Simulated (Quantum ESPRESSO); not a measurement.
LiRh under changes of volume

One of the cells (13.179 Å³/atom); the others are scaled copies at fixed shape and fractional positions:

```xyz
2
Lattice="2.6523 0.0000 0.0000 -1.3262 2.2970 0.0000 0.0000 0.0000 4.3266" Properties=species:S:1:pos:R:3 pbc="T T T"
Rh    1.3262    0.7657    0.0000
Li    0.0000    0.0000    2.1633
```

The cell comes from a database or a generator and needn't be the stable form of this composition.

* Program: Quantum ESPRESSO 7.5
* Functional: LDA
* Potentials or basis: PseudoDojo 0.4.1 SR LDA standard
* Cutoff: 1197 eV
* Density cutoff: 4789 eV
* k mesh: 11 × 11 × 6
* Occupations: fermi-dirac, width 0.05 eV
* Spin: no spin polarisation

| volume (Å³/atom) | energy over the lowest point (meV/atom) | pressure (GPa) |
| --- | --- | --- |
| 12.389 | 0.00 | 1.3 |
| 12.652 | ? | ? |
| 12.916 | 5.21 | -4.3 |
| 13.179 | 14.22 | -6.6 |
| 13.443 | 26.84 | -8.7 |
| 13.707 | 42.67 | -10.5 |
| 13.970 | 61.32 | -12.1 |

Question: What does the run at 12.652 Å³/atom give?

Answer: Energy over the lowest point 0.30 meV/atom; pressure -1.7 GPa.

Worked out: A Birch-Murnaghan fit of order 3 (a polynomial in V^(-2/3)) to the other rows has its minimum at 12.50 Å³/atom with B0 = V·E''(V) = 142 GPa and B' = 4.7 at fixed shape and positions, which overstates the stiffness. It gives 0.30 meV/atom at 12.652 Å³/atom, against the run's 0.30, and -dE/dV = -1.6 GPa, against -1.7.

Energies are extrapolated to zero smearing.

Cost: 7 timed runs behind this (LDA single point; inputs of 2 atoms) needed 25 to 27 s of wall time each (median 26 s), on one thread of Arm Neoverse V1. Launch command: `OMP_NUM_THREADS=1 pw.x -in pw.in > pw.out`. The hosts were shared, so the times are rough.
